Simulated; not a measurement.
**WF+ (quintet): one geometry, many settings**

Aim: run WF+ (quintet) at one geometry under a spread of methods and options, and see what each costs and gives.

Program: an electronic-structure code, Gaussian basis. Level of theory: the settings change from run to run. These are calculated values, not measurements.

16 further runs of the same task are left out: 3 for a known fault of the program, 6 that didn't finish, 7 set aside as unsound or not needed.

### 1 The system

The geometry is a PBE0/def2-TZVP stationary point (not a proven minimum). No spin-orbit coupling is included. Elements past krypton take def2 core potentials.

2 atoms, charge 1, spin multiplicity 5.

Atoms are counted from 1 here; the program's logs count them from 0.

Bond lengths: W1–F2 1.786 Å.

### 2 BCCD on ROHF/def2-SVP

in.yaml

```yaml
crystal:
  periodic: [false, false, false]
  atoms:
    - {symbol: W, position_ang: [0.000000, 0.000000, 0.000000]}
    - {symbol: F, position_ang: [0.000000, 0.000000, 1.786200]}
basis:
  gaussian: {orbitals: def2-SVP}
total_charge: 1
magnetization: {spin_polarized: false, initial_magnetization: 4}
correlation: {method: bccd, electrons: outside_noble_gas}
scf: {omitted_lower_state_checks: [cluster_reference]}
```

Started as:

```sh
> dft run in.yaml --threads 1 --pin off --events-out ev --progress --plain --max-ram 2393MiB
```

What it wrote (excerpt; [...] marks lines left out):

```text
Functional definition: HF
  name "HF"
  cite "Fock, Z. Phys. 61, 126 (1930) doi:10.1007/BF01340294"
  parent pbe
[...]
443 factors; integrals over basis functions are off by at most 1.0e-3 eV
[...]
mean field -4502.52284796 eV, -165.4646627429 hartree, gradient 1.3e-6 eV, S^2 6.000000; 17 other end points of the search recorded, 0 dependent functions left out
5 core orbitals not correlated: weight in the atoms' cores, before any rotation towards them, 0.958 or more for the frozen orbitals, at most 0.038 for the correlated occupied ones
reference -4502.52284796 eV, -165.4646627429 hartree; 8, 4 occupied and 33, 37 virtual orbitals, 443 factors
second order -6.90443923 eV of doubles, -0.01990574 eV of singles
cycle   1  -6.62180515 eV  change    3.0e-1 eV  update   1.2e-1
[...]
cycle  14  -6.99849222 eV  change    5.6e-6 eV  update   8.1e-6
Total energy: -4509.52134018 eV, -165.7218525883 hartree
Checks for a lower state left out: cluster_reference
```

It took 1.9 s on 1 thread of Arm Neoverse V2, shared host.

From the report: correlation -6.9985 eV; largest double amplitude 0.04.

### 3 BCCD on UHF/def2-SVP

in.yaml

```yaml
crystal:
  periodic: [false, false, false]
  atoms:
    - {symbol: W, position_ang: [0.000000, 0.000000, 0.000000]}
    - {symbol: F, position_ang: [0.000000, 0.000000, 1.786200]}
basis:
  gaussian: {orbitals: def2-SVP}
total_charge: 1
magnetization: {spin_polarized: true, initial_magnetization: 4}
correlation: {method: bccd, electrons: outside_noble_gas, diis_vectors: 2}
scf: {omitted_lower_state_checks: [cluster_reference]}
```

Same command.

What it wrote (excerpt; [...] marks lines left out):

```text
Functional definition: HF
  name "HF"
  cite "Fock, Z. Phys. 61, 126 (1930) doi:10.1007/BF01340294"
  parent pbe
[...]
443 factors; integrals over basis functions are off by at most 1.0e-3 eV
[...]
mean field -4502.67386106 eV, -165.4702123719 hartree, gradient 2.1e-6 eV, S^2 6.012315; 17 other end points of the search recorded, 0 dependent functions left out
5 core orbitals not correlated: weight in the atoms' cores, before any rotation towards them, 0.956 or more for the frozen orbitals, at most 0.040 for the correlated occupied ones
reference -4502.67386106 eV, -165.4702123719 hartree; 8, 4 occupied and 33, 37 virtual orbitals, 443 factors
second order -6.89569847 eV of doubles, -0.00000000 eV of singles
cycle   1  -6.57409903 eV  change    3.2e-1 eV  update   1.2e-1
[...]
cycle  17  -6.94451619 eV  change   -1.2e-5 eV  update   1.2e-5
Total energy: -4509.61837725 eV, -165.7254186347 hartree
Checks for a lower state left out: cluster_reference
```

Run time: 1.9 s. Hardware: 1 thread of Arm Neoverse V2, shared host.

From the report: ⟨S²⟩ of the determinant 6.012 (pure quintet: 6.00); correlation -6.9445 eV; largest double amplitude 0.04.

### 4 BCCD(T) on UHF/def2-SVP

Edit in.yaml of step 3 so:

```diff
@@ -9,3 +9,4 @@
 magnetization: {spin_polarized: true, initial_magnetization: 4}
-correlation: {method: bccd, electrons: outside_noble_gas, diis_vectors: 2}
-scf: {omitted_lower_state_checks: [cluster_reference]}
+correlation: {method: bccd_t, electrons: outside_noble_gas, diis_vectors: 12}
+accuracy: high
+output: {forces: true}
```

Launched as before.

What it wrote (excerpt; [...] marks lines left out):

```text
Functional definition: HF
  name "HF"
  cite "Fock, Z. Phys. 61, 126 (1930) doi:10.1007/BF01340294"
  parent pbe
[...]
878 factors; integrals over basis functions are off by at most 3.0e-9 eV
[...]
mean field -4502.67398432 eV, -165.4702169017 hartree, gradient 3.4e-8 eV, S^2 6.012315; 19 other end points of the search recorded, 0 dependent functions left out
determinant -4502.67398432 eV, -165.4702169017 hartree, with singles and doubles -4509.67396346 eV, -165.7274613903 hartree
determinant -4501.97188659 eV, -165.4444152859 hartree, with singles and doubles -4508.73498076 eV, -165.6929544127 hartree
determinant -4501.89107701 eV, -165.4414455889 hartree, with singles and doubles -4508.72346358 eV, -165.6925311639 hartree
determinant -4500.43176160 eV, -165.3878167365 hartree, with singles and doubles -4507.38179630 eV, -165.6432258011 hartree
determinant -4499.49172328 eV, -165.3532709655 hartree, with singles and doubles -4506.29414035 eV, -165.6032551822 hartree
5 core orbitals not correlated: weight in the atoms' cores, before any rotation towards them, 0.956 or more for the frozen orbitals, at most 0.040 for the correlated occupied ones
reference -4502.67398432 eV, -165.4702169017 hartree; 8, 4 occupied and 33, 37 virtual orbitals, 878 factors
second order -6.89571533 eV of doubles, -0.00000000 eV of singles
cycle   1  -6.93470066 eV  change    6.5e-2 eV  update   2.4e-2
[...]
cycle  23  -6.94450139 eV  change   -1.2e-9 eV  update   1.1e-9
perturbative correction -0.27411767 eV, -0.0100736387 hartree
[...]
Total energy: -4509.89260338 eV, -165.7354962594 hartree
Atom 0 at     0.000000     0.000000     0.000000 Å, force     0.000000    -0.000000    -1.441747 eV/Å
Atom 1 at     0.000000     0.000000     1.786200 Å, force    -0.000000     0.000000     1.441747 eV/Å
Dipole moment:     0.000000    -0.000000    -0.767707 e Å
```

Run time: 18 s. Hardware: 1 thread of Arm Neoverse V2, shared host; peak memory 0.32 GiB.

From the report: ⟨S²⟩ of the determinant 6.012 (pure quintet: 6.00); correlation -7.2186 eV; largest double amplitude 0.04.

### 5 The runs in one table

```csv
level,correlated,functions,energy (eV),time
BCCD on ROHF/def2-SVP,outside noble gas,46,-4509.5213,1.9 s
BCCD on UHF/def2-SVP,outside noble gas,46,-4509.6184,1.9 s
BCCD(T) on UHF/def2-SVP,outside noble gas,46,-4509.8926,18 s
```

### 6 Summary of results

| quantity | value |
| --- | --- |
| runs | 3 |
| quickest | BCCD on ROHF/def2-SVP, 1.9 s |
| slowest | BCCD(T) on UHF/def2-SVP, 18 s |

In words: Total energies in different bases, with other cores or another treatment of relativity can't be set against each other. BCCD(T) on UHF/def2-SVP took 10 times as long as BCCD on ROHF/def2-SVP; the jobs differ in more than the method.
